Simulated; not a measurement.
**Molecular dynamics of Mg4Nb4Os8CO**

The input (input.yaml):

```yaml
accuracy: low
crystal:
  lattice:
    - [6.310638, 0.0, 0.0]
    - [0.0, 6.310638, 0.0]
    - [0.0, 0.0, 15.732978]
  atoms:
    - { symbol: Mg, position: [0.5, 0.0, 0.0635608] }
    - { symbol: Nb, position: [0.0, 0.0, 0.0635608] }
    - { symbol: Os, position: [0.24966061, 0.75025817, 0.35146722] }
    - { symbol: Os, position: [0.24980292, 0.24999954, 0.34643771] }
    - { symbol: Mg, position: [0.49758219, 0.50239834, 0.25737856] }
    - { symbol: Nb, position: [-0.00164624, 0.49840851, 0.26422752] }
    - { symbol: Os, position: [0.24994602, 0.25006878, 0.15320354] }
    - { symbol: Os, position: [0.24997353, 0.75002561, 0.15339118] }
    - { symbol: Mg, position: [0.00219666, -0.00221598, 0.25725063] }
    - { symbol: Nb, position: [0.50167423, 0.00172882, 0.26420684] }
    - { symbol: Os, position: [0.74995045, 0.75002652, 0.15320356] }
    - { symbol: Os, position: [0.74987917, 0.25011382, 0.1541553] }
    - { symbol: Mg, position: [0.0, 0.5, 0.0635608] }
    - { symbol: Nb, position: [0.5, 0.5, 0.0635608] }
    - { symbol: Os, position: [0.74993113, 0.25005214, 0.3447696] }
    - { symbol: Os, position: [0.74990139, 0.75013873, 0.34643763] }
    - { symbol: C, position: [0.24848319, 0.75093007, 0.47033185] }
    - { symbol: O, position: [0.24749522, 0.75152568, 0.54452087] }
basis:
  ecutwfc: 420.0
kpoints:
  mp_grid: { grid: [2, 2, 1] }
hamiltonian:
  xc: pbe
  dispersion: d3bj
scf:
  occupations: { method: fermi_dirac, width: 0.05 }
  lower_state_search: "off"
md:
  timestep: 1
  n_steps: 130
  ensemble: nvt_nose_hoover
  temperature: 700.0
  initial_velocities: maxwell_boltzmann
  seed: 246589
  nose_hoover: { tau: 200.0, chain_length: 3 }
  constraints: [{ sites: [0, 1, 12, 13] }]
```

Launched with:

```bash
$ dft run input.yaml --threads 2 --pin off --max-ram 5120MiB --backend cpu --events-out ev --progress --plain --runs-dir out
```

It starts from a relaxed structure.

Output, in part (step lines):

```
md step     0: t =     0.00 fs  T =   700.0 K  F+E_penalty+E_count = -117793.98713839 eV  E_kin = 1.266748 eV  conserved = -117792.72039040 eV  (14 SCF iters)
[... lines left out ...]
```

The steps, from the saved trajectory:

```json
{"time (fs)": "0", "T (K)": "700", "potential energy less start (eV)": "0.000", "conserved less start (meV/atom)": "0.00"}
{"time (fs)": "4", "T (K)": "663", "potential energy less start (eV)": "0.068", "conserved less start (meV/atom)": "0.05"}
{"time (fs)": "8", "T (K)": "587", "potential energy less start (eV)": "0.205", "conserved less start (meV/atom)": "0.02"}
{"time (fs)": "12", "T (K)": "468", "potential energy less start (eV)": "0.421", "conserved less start (meV/atom)": "0.07"}
{"time (fs)": "16", "T (K)": "394", "potential energy less start (eV)": "0.555", "conserved less start (meV/atom)": "0.04"}
{"time (fs)": "20", "T (K)": "323", "potential energy less start (eV)": "0.685", "conserved less start (meV/atom)": "0.08"}
{"time (fs)": "24", "T (K)": "317", "potential energy less start (eV)": "0.695", "conserved less start (meV/atom)": "0.04"}
{"time (fs)": "28", "T (K)": "331", "potential energy less start (eV)": "0.671", "conserved less start (meV/atom)": "0.05"}
{"time (fs)": "32", "T (K)": "361", "potential energy less start (eV)": "0.618", "conserved less start (meV/atom)": "0.05"}
{"time (fs)": "36", "T (K)": "397", "potential energy less start (eV)": "0.554", "conserved less start (meV/atom)": "0.02"}
{"time (fs)": "40", "T (K)": "388", "potential energy less start (eV)": "0.574", "conserved less start (meV/atom)": "0.05"}
{"time (fs)": "44", "T (K)": "367", "potential energy less start (eV)": "0.613", "conserved less start (meV/atom)": "0.02"}
{"time (fs)": "48", "T (K)": "312", "potential energy less start (eV)": "0.716", "conserved less start (meV/atom)": "0.07"}
{"time (fs)": "52", "T (K)": "285", "potential energy less start (eV)": "0.767", "conserved less start (meV/atom)": "0.02"}
{"time (fs)": "56", "T (K)": "233", "potential energy less start (eV)": "0.864", "conserved less start (meV/atom)": "0.09"}
{"time (fs)": "60", "T (K)": "237", "potential energy less start (eV)": "0.857", "conserved less start (meV/atom)": "0.03"}
{"time (fs)": "64", "T (K)": "239", "potential energy less start (eV)": "0.857", "conserved less start (meV/atom)": "0.08"}
{"time (fs)": "68", "T (K)": "293", "potential energy less start (eV)": "0.761", "conserved less start (meV/atom)": "0.05"}
{"time (fs)": "72", "T (K)": "356", "potential energy less start (eV)": "0.651", "conserved less start (meV/atom)": "0.06"}
{"time (fs)": "76", "T (K)": "420", "potential energy less start (eV)": "0.541", "conserved less start (meV/atom)": "0.03"}
{"time (fs)": "80", "T (K)": "447", "potential energy less start (eV)": "0.497", "conserved less start (meV/atom)": "0.03"}
{"time (fs)": "84", "T (K)": "446", "potential energy less start (eV)": "0.506", "conserved less start (meV/atom)": "0.05"}
{"time (fs)": "88", "T (K)": "447", "potential energy less start (eV)": "0.510", "conserved less start (meV/atom)": "0.01"}
{"time (fs)": "92", "T (K)": "395", "potential energy less start (eV)": "0.612", "conserved less start (meV/atom)": "0.08"}
{"time (fs)": "96", "T (K)": "368", "potential energy less start (eV)": "0.667", "conserved less start (meV/atom)": "0.03"}
{"time (fs)": "100", "T (K)": "322", "potential energy less start (eV)": "0.755", "conserved less start (meV/atom)": "0.08"}
{"time (fs)": "104", "T (K)": "315", "potential energy less start (eV)": "0.773", "conserved less start (meV/atom)": "0.04"}
{"time (fs)": "108", "T (K)": "294", "potential energy less start (eV)": "0.817", "conserved less start (meV/atom)": "0.07"}
{"time (fs)": "112", "T (K)": "295", "potential energy less start (eV)": "0.820", "conserved less start (meV/atom)": "0.04"}
{"time (fs)": "116", "T (K)": "287", "potential energy less start (eV)": "0.842", "conserved less start (meV/atom)": "0.07"}
{"time (fs)": "120", "T (K)": "307", "potential energy less start (eV)": "0.811", "conserved less start (meV/atom)": "0.06"}
{"time (fs)": "124", "T (K)": "339", "potential energy less start (eV)": "0.761", "conserved less start (meV/atom)": "0.05"}
{"time (fs)": "128", "T (K)": "361", "potential energy less start (eV)": "0.729", "conserved less start (meV/atom)": "0.05"}
```

All steps were run. The conserved energy stayed within 0.094 meV per atom of its start (net change 0.018 meV per atom), so the integration is sound. The mean temperature of the second half is 50 % below the set value. A run of 0.13 ps of so small a system gives no equilibrium averages. Limits of this set-up: coarse k mesh, thin slab, slab without dipole correction, a typed lattice constant that wasn't relaxed here, low accuracy level.

Mean squared displacements from the first frame to the last: Mg 0.01 Å², Nb 0.01 Å², Os 0.01 Å², C 0.48 Å², O 1.27 Å².

Last frame:

```xyz
18
Lattice="6.3106 0.0000 0.0000 0.0000 6.3106 0.0000 0.0000 0.0000 15.7330" Properties=species:S:1:pos:R:3
Mg 3.155 0.000 1.000
Nb 0.000 0.000 1.000
Os 1.598 4.699 5.465
Os 1.625 1.629 5.456
Mg 3.217 3.171 3.888
Nb -0.083 3.267 4.266
Os 1.593 1.605 2.369
Os 1.583 4.705 2.371
Mg 0.003 0.139 4.076
Nb 3.062 -0.010 4.151
Os 4.761 4.775 2.402
Os 4.723 1.587 2.351
Mg 0.000 3.155 1.000
Nb 3.155 3.155 1.000
Os 4.758 1.571 5.497
Os 4.681 4.944 5.408
C 2.234 4.829 7.229
O 2.653 4.886 8.316
```

The run took 17 min on 2 threads of Arm Neoverse V2, with other jobs on the host, peak memory 1.6 GiB.
